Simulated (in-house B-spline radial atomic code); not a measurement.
# Hs³⁺: excited configurations

Aim: the energies of several excited configurations of Hs³⁺ above a reference configuration, each from its own self-consistent run.

Program: in-house B-spline radial atomic code version 1. Level of theory: Dirac-Hartree-Fock, average of configuration, Fermi nucleus, basis-set limit. These are calculated values, not measurements, unless marked.

### 1 What is computed

```
element       : hassium (Z = 108)
charge        : +3
electrons     : 105
configuration : [Rn] 5f14 6d4 7s1
Hamiltonian   : Dirac-Coulomb
nucleus       : Fermi, rms radius 5.967 fm
```

The outer shells:

[Rn] 5f14 6d4 7s1
```
[Rn] core
5f [↑↓][↑↓][↑↓][↑↓][↑↓][↑↓][↑↓]
6d [↑ ][↑ ][↑ ][↑ ][  ]
7s [↑ ]
```

The boxes draw the filling by Hund's rule, which heavy ions in jj coupling don't follow; these runs average over all states of the configuration.

The run's settings:

```ini
Z = 108
electrons = 105.0
configuration = [Rn] 5f14 6d4 7s1
hamiltonian = dirac
method = hf
spin_polarised = False
nucleus = fermi
rms_radius = 5.966643181944908
mass_number = 269
atomic_mass = 269.133649
speed_of_light = 137.035999084
```

This reference run was done before. Its total energy is -42835.659072 hartree, and its levels are (the highest eight at most):

| orbital | occupation | energy (eV) | <r> (bohr) |
| --- | --- | --- | --- |
| 6s1/2 | 2 | -152.76 | 1.037 |
| 6p1/2 | 2 | -115.29 | 1.114 |
| 5f5/2 | 6 | -90.107 | 0.7870 |
| 5f7/2 | 8 | -85.396 | 0.8067 |
| 6p3/2 | 4 | -81.682 | 1.344 |
| 6d3/2 | 1.6 | -40.470 | 1.745 |
| 6d5/2 | 2.4 | -38.341 | 1.838 |
| 7s1/2 | 1 | -36.414 | 2.431 |

### 2 Configuration [Xe] 4f14 5d9 5f14 6s2 6p6 6d4 7s1 9f1

The settings differ from step 1 so:

```diff
@@ -2,3 +2,3 @@
 electrons = 105.0
-configuration = [Rn] 5f14 6d4 7s1
+configuration = [Xe] 4f14 5d9 5f14 6s2 6p6 6d4 7s1 9f1
 hamiltonian = dirac
```

Main fields of the result record, rounded:

```text
status: converged
iterations: 10
energy [hartree]: {"total": -42825.823882, "kinetic": 58741.4016062, "nuclear": -116213.935964, "coulomb": 15271.4157285, "exact_exchange": -624.705252334}
breit [hartree]: {"gaunt": 76.80418, "retardation": -7.862023, "frequency_dependence": -2.164651}
qed [hartree]: {"self_energy": 71.52878, "uehling": -23.7357, "wichmann_kroll": 1.466237}
recoil [hartree]: 0.04418509
total_with_corrections [hartree]: -42709.7428796
orbitals [hartree, bohr; first row names the columns]:
  - ["name", "occ", "eps", "<r>"]
  - ["1s1/2", 2.0, -6414.2444, 0.010518]
  - ["2s1/2", 2.0, -1290.2093, 0.043178]
  - ["2p1/2", 2.0, -1251.9098, 0.033924]
  - ["2p3/2", 4.0, -927.10022, 0.046567]
  - ["3s1/2", 2.0, -347.2543, 0.11381]
  - ["3p1/2", 2.0, -329.31688, 0.10572]
  - ["3p3/2", 4.0, -250.8551, 0.12817]
  - ["3d3/2", 4.0, -223.41156, 0.10963]
  - ["3d5/2", 6.0, -209.47464, 0.11587]
  - ["4s1/2", 2.0, -100.37647, 0.2446]
  - ["4p1/2", 2.0, -91.76878, 0.24067]
  - ["4p3/2", 4.0, -69.533392, 0.28126]
  - ["4d3/2", 4.0, -56.178931, 0.2737]
  - ["4d5/2", 6.0, -52.430908, 0.28496]
  - ["5s1/2", 2.0, -27.11779, 0.49052]
  - ["5p1/2", 2.0, -23.292117, 0.50109]
  - ["5p3/2", 4.0, -17.157649, 0.58144]
  - ["4f5/2", 6.0, -34.906781, 0.26471]
  - ["4f7/2", 8.0, -33.834817, 0.26996]
  - ["5d3/2", 3.6, -11.585033, 0.62129]
  - ["5d5/2", 5.4, -10.674311, 0.64658]
  - ["5f5/2", 6.0, -4.0085271, 0.77242]
  - ["5f7/2", 8.0, -3.8292734, 0.79036]
  - ["6s1/2", 2.0, -6.2342476, 1.0233]
  - ["6p1/2", 2.0, -4.8281197, 1.095]
  - ["6p3/2", 4.0, -3.530676, 1.3095]
  - ["6d3/2", 1.6, -1.9342033, 1.6437]
  - ["6d5/2", 2.4, -1.8387754, 1.725]
  - ["7s1/2", 1.0, -1.6751284, 2.2898]
  - ["9f5/2", 0.42857, -0.17071614, 16.066]
  - ["9f7/2", 0.57143, -0.17044673, 16.102]
sum_r [bohr^k]: {"-1": 1076.663, "1": 66.71088, "2": 343.6932}
energy_minus_base [hartree]: 9.83519041
energy_minus_base_with_corrections [hartree]: 9.82695527
```

It took 2.4 s on 1 thread, shared host.

energy_minus_base is the energy less that of the reference run.

### 3 Configuration [Rn] 5f14 6d3 7s1 11s1

The settings differ from step 2 so:

```diff
@@ -2,3 +2,3 @@
 electrons = 105.0
-configuration = [Xe] 4f14 5d9 5f14 6s2 6p6 6d4 7s1 9f1
+configuration = [Rn] 5f14 6d3 7s1 11s1
 hamiltonian = dirac
```

Result record:

```text
status: converged
iterations: 10
energy [hartree]: {"total": -42834.431138, "kinetic": 58749.2921279, "nuclear": -116270.74918, "coulomb": 15313.921081, "exact_exchange": -626.895166734}
breit [hartree]: {"gaunt": 76.81729, "retardation": -7.864171, "frequency_dependence": -2.164367}
qed [hartree]: {"self_energy": 71.52551, "uehling": -23.73452, "wichmann_kroll": 1.466164}
recoil [hartree]: 0.04416567
total_with_corrections [hartree]: -42718.3410594
orbitals [hartree, bohr; first row names the columns]:
  - ["name", "occ", "eps", "<r>"]
  - ["1s1/2", 2.0, -6413.7053, 0.010518]
  - ["2s1/2", 2.0, -1289.6724, 0.043179]
  - ["2p1/2", 2.0, -1251.3705, 0.033925]
  - ["2p3/2", 4.0, -926.56629, 0.046567]
  - ["3s1/2", 2.0, -346.75735, 0.11382]
  - ["3p1/2", 2.0, -328.81669, 0.10572]
  - ["3p3/2", 4.0, -250.36234, 0.12818]
  - ["3d3/2", 4.0, -222.91363, 0.10963]
  - ["3d5/2", 6.0, -208.97886, 0.11587]
  - ["4s1/2", 2.0, -99.908448, 0.24462]
  - ["4p1/2", 2.0, -91.302178, 0.24069]
  - ["4p3/2", 4.0, -69.070555, 0.28131]
  - ["4d3/2", 4.0, -55.721069, 0.2735]
  - ["4d5/2", 6.0, -51.974318, 0.28473]
  - ["5s1/2", 2.0, -26.730743, 0.49146]
  - ["5p1/2", 2.0, -22.926291, 0.50229]
  - ["5p3/2", 4.0, -16.83041, 0.58336]
  - ["4f5/2", 6.0, -34.441543, 0.26484]
  - ["4f7/2", 8.0, -33.369887, 0.2701]
  - ["5d3/2", 4.0, -11.225747, 0.62508]
  - ["5d5/2", 6.0, -10.322567, 0.65104]
  - ["6s1/2", 2.0, -6.0291026, 1.0335]
  - ["6p1/2", 2.0, -4.6396328, 1.1082]
  - ["6p3/2", 4.0, -3.3878002, 1.3305]
  - ["5f5/2", 6.0, -3.7317415, 0.78512]
  - ["5f7/2", 8.0, -3.5587829, 0.80449]
  - ["6d3/2", 1.2, -1.8591562, 1.6882]
  - ["6d5/2", 1.8, -1.7743264, 1.7703]
  - ["7s1/2", 1.0, -1.6404493, 2.3366]
  - ["11s1/2", 1.0, -0.18760875, 16.221]
sum_r [bohr^k]: {"-1": 1077.189, "1": 66.34489, "2": 342.5601}
energy_minus_base [hartree]: 1.22793447
energy_minus_base_with_corrections [hartree]: 1.22877549
```

It took 2.1 s on 1 thread, shared host.

### 4 Run with [Rn] 5f14 6d4 7d1

The settings differ from step 3 so:

```diff
@@ -2,3 +2,3 @@
 electrons = 105.0
-configuration = [Rn] 5f14 6d3 7s1 11s1
+configuration = [Rn] 5f14 6d4 7d1
 hamiltonian = dirac
```

Result record:

```text
status: converged
iterations: 10
energy [hartree]: {"total": -42834.9222387, "kinetic": 58748.4899821, "nuclear": -116297.951403, "coulomb": 15341.7493899, "exact_exchange": -627.210208037}
breit [hartree]: {"gaunt": 76.81561, "retardation": -7.864081, "frequency_dependence": -2.164432}
qed [hartree]: {"self_energy": 71.52086, "uehling": -23.73283, "wichmann_kroll": 1.466068}
recoil [hartree]: 0.04416642
total_with_corrections [hartree]: -42718.8368722
orbitals [hartree, bohr; first row names the columns]:
  - ["name", "occ", "eps", "<r>"]
  - ["1s1/2", 2.0, -6413.4387, 0.010518]
  - ["2s1/2", 2.0, -1289.399, 0.043179]
  - ["2p1/2", 2.0, -1251.099, 0.033925]
  - ["2p3/2", 4.0, -926.29386, 0.046567]
  - ["3s1/2", 2.0, -346.48572, 0.11382]
  - ["3p1/2", 2.0, -328.54597, 0.10572]
  - ["3p3/2", 4.0, -250.09219, 0.12818]
  - ["3d3/2", 4.0, -222.64335, 0.10963]
  - ["3d5/2", 6.0, -208.70871, 0.11587]
  - ["4s1/2", 2.0, -99.63813, 0.24463]
  - ["4p1/2", 2.0, -91.033572, 0.24069]
  - ["4p3/2", 4.0, -68.801763, 0.28131]
  - ["4d3/2", 4.0, -55.453458, 0.27349]
  - ["4d5/2", 6.0, -51.706631, 0.28473]
  - ["5s1/2", 2.0, -26.461176, 0.49151]
  - ["5p1/2", 2.0, -22.660051, 0.50227]
  - ["5p3/2", 4.0, -16.562818, 0.58326]
  - ["4f5/2", 6.0, -34.173252, 0.26485]
  - ["4f7/2", 8.0, -33.101574, 0.27011]
  - ["5d3/2", 4.0, -10.959528, 0.62498]
  - ["5d5/2", 6.0, -10.055893, 0.65097]
  - ["6s1/2", 2.0, -5.7616904, 1.0374]
  - ["6p1/2", 2.0, -4.3903051, 1.1126]
  - ["6p3/2", 4.0, -3.1509422, 1.3357]
  - ["5f5/2", 6.0, -3.4662015, 0.7868]
  - ["5f7/2", 8.0, -3.2930731, 0.80639]
  - ["6d3/2", 1.6, -1.627357, 1.7066]
  - ["6d5/2", 2.4, -1.5448592, 1.7927]
  - ["7d3/2", 0.4, -0.60091844, 4.4918]
  - ["7d5/2", 0.6, -0.58636403, 4.6271]
sum_r [bohr^k]: {"-1": 1077.441, "1": 54.24221, "2": 70.84841}
energy_minus_base [hartree]: 0.736833708
energy_minus_base_with_corrections [hartree]: 0.732962745
```

Wall time 2.2 s (1 thread, shared host).

### 5 [Xe] 4f14 5d9 5f14 6s2 6p6 6d4 7s1 11g1

The settings differ from step 4 so:

```diff
@@ -2,3 +2,3 @@
 electrons = 105.0
-configuration = [Rn] 5f14 6d4 7d1
+configuration = [Xe] 4f14 5d9 5f14 6s2 6p6 6d4 7s1 11g1
 hamiltonian = dirac
```

Result record:

```text
status: converged
iterations: 10
energy [hartree]: {"total": -42825.7199379, "kinetic": 58741.3056018, "nuclear": -116208.400573, "coulomb": 15266.0767814, "exact_exchange": -624.701747835}
breit [hartree]: {"gaunt": 76.80423, "retardation": -7.86203, "frequency_dependence": -2.164653}
qed [hartree]: {"self_energy": 71.5288, "uehling": -23.73571, "wichmann_kroll": 1.466237}
recoil [hartree]: 0.04418491
total_with_corrections [hartree]: -42709.6388808
orbitals [hartree, bohr; first row names the columns]:
  - ["name", "occ", "eps", "<r>"]
  - ["1s1/2", 2.0, -6414.2957, 0.010518]
  - ["2s1/2", 2.0, -1290.2608, 0.043178]
  - ["2p1/2", 2.0, -1251.9612, 0.033924]
  - ["2p3/2", 4.0, -927.15165, 0.046567]
  - ["3s1/2", 2.0, -347.30583, 0.11381]
  - ["3p1/2", 2.0, -329.3684, 0.10572]
  - ["3p3/2", 4.0, -250.90662, 0.12817]
  - ["3d3/2", 4.0, -223.46307, 0.10963]
  - ["3d5/2", 6.0, -209.52616, 0.11587]
  - ["4s1/2", 2.0, -100.42797, 0.2446]
  - ["4p1/2", 2.0, -91.820275, 0.24067]
  - ["4p3/2", 4.0, -69.584871, 0.28126]
  - ["4d3/2", 4.0, -56.230409, 0.2737]
  - ["4d5/2", 6.0, -52.482382, 0.28496]
  - ["5s1/2", 2.0, -27.16919, 0.49051]
  - ["5p1/2", 2.0, -23.343492, 0.50109]
  - ["5p3/2", 4.0, -17.208974, 0.58144]
  - ["4f5/2", 6.0, -34.958252, 0.26471]
  - ["4f7/2", 8.0, -33.886286, 0.26996]
  - ["5d3/2", 3.6, -11.636313, 0.62129]
  - ["5d5/2", 5.4, -10.72558, 0.64657]
  - ["5f5/2", 6.0, -4.0597052, 0.77241]
  - ["5f7/2", 8.0, -3.8804429, 0.79034]
  - ["6s1/2", 2.0, -6.2854598, 1.0233]
  - ["6p1/2", 2.0, -4.87925, 1.095]
  - ["6p3/2", 4.0, -3.5816196, 1.3093]
  - ["6d3/2", 1.6, -1.9844734, 1.6427]
  - ["6d5/2", 2.4, -1.8888879, 1.7238]
  - ["7s1/2", 1.0, -1.7241116, 2.2875]
  - ["11g7/2", 0.44444, -0.066592243, 42.499]
  - ["11g9/2", 0.55556, -0.066612247, 42.484]
sum_r [bohr^k]: {"-1": 1076.611, "1": 93.10664, "2": 2081.402}
energy_minus_base [hartree]: 9.9391345
energy_minus_base_with_corrections [hartree]: 9.93095407
```

Wall time 8.1 s (1 thread, shared host).

### 6 Run with [Rn] 5f14 6d4 8d1

The settings differ from step 5 so:

```diff
@@ -2,3 +2,3 @@
 electrons = 105.0
-configuration = [Xe] 4f14 5d9 5f14 6s2 6p6 6d4 7s1 11g1
+configuration = [Rn] 5f14 6d4 8d1
 hamiltonian = dirac
```

Result record:

```text
status: converged
iterations: 10
energy [hartree]: {"total": -42834.6889681, "kinetic": 58748.2674769, "nuclear": -116287.940472, "coulomb": 15332.1793109, "exact_exchange": -627.195283925}
breit [hartree]: {"gaunt": 76.81555, "retardation": -7.864068, "frequency_dependence": -2.164437}
qed [hartree]: {"self_energy": 71.5209, "uehling": -23.73284, "wichmann_kroll": 1.466069}
recoil [hartree]: 0.04416606
total_with_corrections [hartree]: -42718.6036306
orbitals [hartree, bohr; first row names the columns]:
  - ["name", "occ", "eps", "<r>"]
  - ["1s1/2", 2.0, -6413.5315, 0.010518]
  - ["2s1/2", 2.0, -1289.4919, 0.043179]
  - ["2p1/2", 2.0, -1251.1919, 0.033924]
  - ["2p3/2", 4.0, -926.38673, 0.046567]
  - ["3s1/2", 2.0, -346.57831, 0.11382]
  - ["3p1/2", 2.0, -328.63858, 0.10572]
  - ["3p3/2", 4.0, -250.18474, 0.12818]
  - ["3d3/2", 4.0, -222.73594, 0.10963]
  - ["3d5/2", 6.0, -208.80129, 0.11587]
  - ["4s1/2", 2.0, -99.730517, 0.24463]
  - ["4p1/2", 2.0, -91.125945, 0.24069]
  - ["4p3/2", 4.0, -68.894117, 0.28131]
  - ["4d3/2", 4.0, -55.545767, 0.27349]
  - ["4d5/2", 6.0, -51.798936, 0.28473]
  - ["5s1/2", 2.0, -26.55326, 0.49151]
  - ["5p1/2", 2.0, -22.752079, 0.50227]
  - ["5p3/2", 4.0, -16.654833, 0.58326]
  - ["4f5/2", 6.0, -34.265609, 0.26485]
  - ["4f7/2", 8.0, -33.193932, 0.27011]
  - ["5d3/2", 4.0, -11.051449, 0.62497]
  - ["5d5/2", 6.0, -10.147808, 0.65096]
  - ["6s1/2", 2.0, -5.852653, 1.0372]
  - ["6p1/2", 2.0, -4.4806015, 1.1123]
  - ["6p3/2", 4.0, -3.2401599, 1.335]
  - ["5f5/2", 6.0, -3.5578987, 0.78665]
  - ["5f7/2", 8.0, -3.3847554, 0.80622]
  - ["6d3/2", 1.6, -1.7142939, 1.7079]
  - ["6d5/2", 2.4, -1.6313028, 1.7939]
  - ["8d3/2", 0.4, -0.3629813, 7.6959]
  - ["8d5/2", 0.6, -0.35611082, 7.8613]
sum_r [bohr^k]: {"-1": 1077.348, "1": 57.4632, "2": 115.5463}
energy_minus_base [hartree]: 0.97010438
energy_minus_base_with_corrections [hartree]: 0.966204291
```

Run time: 2.2 s. Hardware: 1 thread, shared host.

### 7 Run with [Xe] 4f14 5d10 5f14 6s2 6p5 6d4 7s1 7f1

The settings differ from step 6 so:

```diff
@@ -2,3 +2,3 @@
 electrons = 105.0
-configuration = [Rn] 5f14 6d4 8d1
+configuration = [Xe] 4f14 5d10 5f14 6s2 6p5 6d4 7s1 7f1
 hamiltonian = dirac
```

Result record:

```text
status: converged
iterations: 9
energy [hartree]: {"total": -42832.6509865, "kinetic": 58745.7679439, "nuclear": -116262.927316, "coulomb": 15310.6323661, "exact_exchange": -626.123980614}
breit [hartree]: {"gaunt": 76.80682, "retardation": -7.86285, "frequency_dependence": -2.163754}
qed [hartree]: {"self_energy": 71.52309, "uehling": -23.73405, "wichmann_kroll": 1.466124}
recoil [hartree]: 0.04417113
total_with_corrections [hartree]: -42716.5714258
orbitals [hartree, bohr; first row names the columns]:
  - ["name", "occ", "eps", "<r>"]
  - ["1s1/2", 2.0, -6413.7682, 0.010518]
  - ["2s1/2", 2.0, -1289.7144, 0.043178]
  - ["2p1/2", 2.0, -1251.4149, 0.033924]
  - ["2p3/2", 4.0, -926.60644, 0.046567]
  - ["3s1/2", 2.0, -346.79024, 0.11382]
  - ["3p1/2", 2.0, -328.84883, 0.10572]
  - ["3p3/2", 4.0, -250.39469, 0.12818]
  - ["3d3/2", 4.0, -222.94765, 0.10963]
  - ["3d5/2", 6.0, -209.01275, 0.11587]
  - ["4s1/2", 2.0, -99.9401, 0.24462]
  - ["4p1/2", 2.0, -91.332899, 0.2407]
  - ["4p3/2", 4.0, -69.101656, 0.28132]
  - ["4d3/2", 4.0, -55.754794, 0.27349]
  - ["4d5/2", 6.0, -52.008181, 0.28473]
  - ["5s1/2", 2.0, -26.759552, 0.4915]
  - ["5p1/2", 2.0, -22.954536, 0.50265]
  - ["5p3/2", 4.0, -16.859002, 0.58389]
  - ["4f5/2", 6.0, -34.475073, 0.26484]
  - ["4f7/2", 8.0, -33.403623, 0.2701]
  - ["5d3/2", 4.0, -11.256365, 0.62433]
  - ["5d5/2", 6.0, -10.354491, 0.65031]
  - ["5f5/2", 6.0, -3.7541941, 0.78229]
  - ["5f7/2", 8.0, -3.5821579, 0.80115]
  - ["6s1/2", 2.0, -5.9853788, 1.0296]
  - ["6p1/2", 1.6667, -4.6357893, 1.1048]
  - ["6p3/2", 3.3333, -3.383071, 1.3228]
  - ["6d3/2", 1.6, -1.807033, 1.6746]
  - ["6d5/2", 2.4, -1.7142975, 1.7571]
  - ["7s1/2", 1.0, -1.5792178, 2.3154]
  - ["7f5/2", 0.42857, -0.34011189, 7.2804]
  - ["7f7/2", 0.57143, -0.33948583, 7.3073]
sum_r [bohr^k]: {"-1": 1077.116, "1": 57.73859, "2": 111.7913}
energy_minus_base [hartree]: 3.00808591
energy_minus_base_with_corrections [hartree]: 2.99840908
```

It took 2.4 s on 1 thread, shared host.

Radial density 4πr²n(r) and radial functions P(r) = rR(r):

| r (bohr) | 4πr²n | 6d5/2 | 7s1/2 | 7f7/2 |
| --- | --- | --- | --- | --- |
| 0.00179 | 102.3 | 0.0001 | 0.0684 | 0.0000 |
| 0.00296 | 148.8 | 0.0003 | 0.0763 | 0.0000 |
| 0.00489 | 184.1 | 0.0010 | 0.0708 | 0.0000 |
| 0.00809 | 182.8 | 0.0040 | 0.0385 | 0.0000 |
| 0.0134 | 159.9 | 0.0143 | -0.0285 | 0.0001 |
| 0.0222 | 187.9 | 0.0451 | -0.1002 | 0.0006 |
| 0.0367 | 213.9 | 0.1152 | -0.0791 | 0.0031 |
| 0.0607 | 179.6 | 0.2017 | 0.0879 | 0.0128 |
| 0.100 | 217.4 | 0.1392 | 0.1189 | 0.0377 |
| 0.166 | 148.8 | -0.1897 | -0.1785 | 0.0657 |
| 0.275 | 144.5 | -0.1821 | 0.0205 | 0.0291 |
| 0.455 | 65.69 | 0.3845 | 0.2369 | -0.0811 |
| 0.753 | 46.37 | 0.0668 | -0.3996 | -0.0891 |
| 1.25 | 15.22 | -0.7794 | 0.0680 | 0.0756 |
| 2.06 | 3.577 | -0.7065 | 0.7955 | 0.2725 |
| 3.41 | 0.3356 | -0.1849 | 0.3894 | 0.2398 |
| 5.64 | 0.07365 | -0.0087 | 0.0293 | -0.2680 |
| 9.34 | 0.1258 | 0.0001 | 0.0001 | -0.3555 |
| 15.5 | 0.001189 | 0.0000 | 0.0000 | -0.0347 |
| 25.6 | 1.169e-08 | 0.0000 | 0.0000 | -0.0001 |

Clear maxima of the radial density (full grid of the record): 0.0063, 0.037, 0.10, 0.21, 7.3 bohr.

X-ray form factor of the spherical density:

| sinθ/λ (1/Å) | f (electrons) |
| --- | --- |
| 0 | 105.000 |
| 0.1 | 100.497 |
| 0.2 | 92.178 |
| 0.3 | 82.743 |
| 0.4 | 74.026 |
| 0.6 | 59.941 |
| 0.8 | 49.899 |
| 1 | 42.748 |
| 1.4 | 33.199 |
| 1.8 | 26.350 |
| 2.5 | 17.995 |
| 4 | 11.452 |
| 6 | 6.879 |

### 8 The excitation energies

| net move | configuration | energy above the reference (eV) | with Breit, QED, recoil (eV) | largest <r> (bohr) |
| --- | --- | --- | --- | --- |
| 7s → 7d | [Rn] 5f14 6d4 7d1 | 20.050 | 19.945 | 4.63 |
| 7s → 8d | [Rn] 5f14 6d4 8d1 | 26.398 | 26.292 | 7.86 |
| 6d → 11s | [Rn] 5f14 6d3 7s1 11s1 | 33.414 | 33.437 | 16.2 |
| 6p → 7f | [Xe] 4f14 5d10 5f14 6s2 6p5 6d4 7s1 7f1 | 81.854 | 81.591 | 7.31 |
| 5d → 9f | [Xe] 4f14 5d9 5f14 6s2 6p6 6d4 7s1 9f1 | 267.63 | 267.41 | 16.1 |
| 5d → 11g | [Xe] 4f14 5d9 5f14 6s2 6p6 6d4 7s1 11g1 | 270.46 | 270.24 | 42.5 |

Quantum defects of the promoted electron, δ = n − ζ/√(−2ε) with ζ = 4 and ε its orbital energy in hartree:

| promotion | δ |
| --- | --- |
| 7s → 8d | 3.278 |
| 6d → 11s | 4.470 |
| 5d → 9f | 2.151 |
| 5d → 11g | 0.040 |

What this shows: The energies run from 20.050 eV (7s → 7d) to 270.46 eV (5d → 11g). 3 of them lie more than 2 % above the ionisation threshold that Koopmans' theorem gives (36.414 eV), where such states can decay by emitting an electron. Of those tabulated, the defect is largest for 11s (4.47) and least for 11g (0.04): low angular momentum penetrates the core, high angular momentum stays outside it. Two partly filled shells share a symmetry and can mix in the average, which may lower the energy, for: 7s → 7d; 7s → 8d; 6d → 11s; 5d → 9f; 5d → 11g. These are averages over configurations, without correlation, not spectroscopic levels.
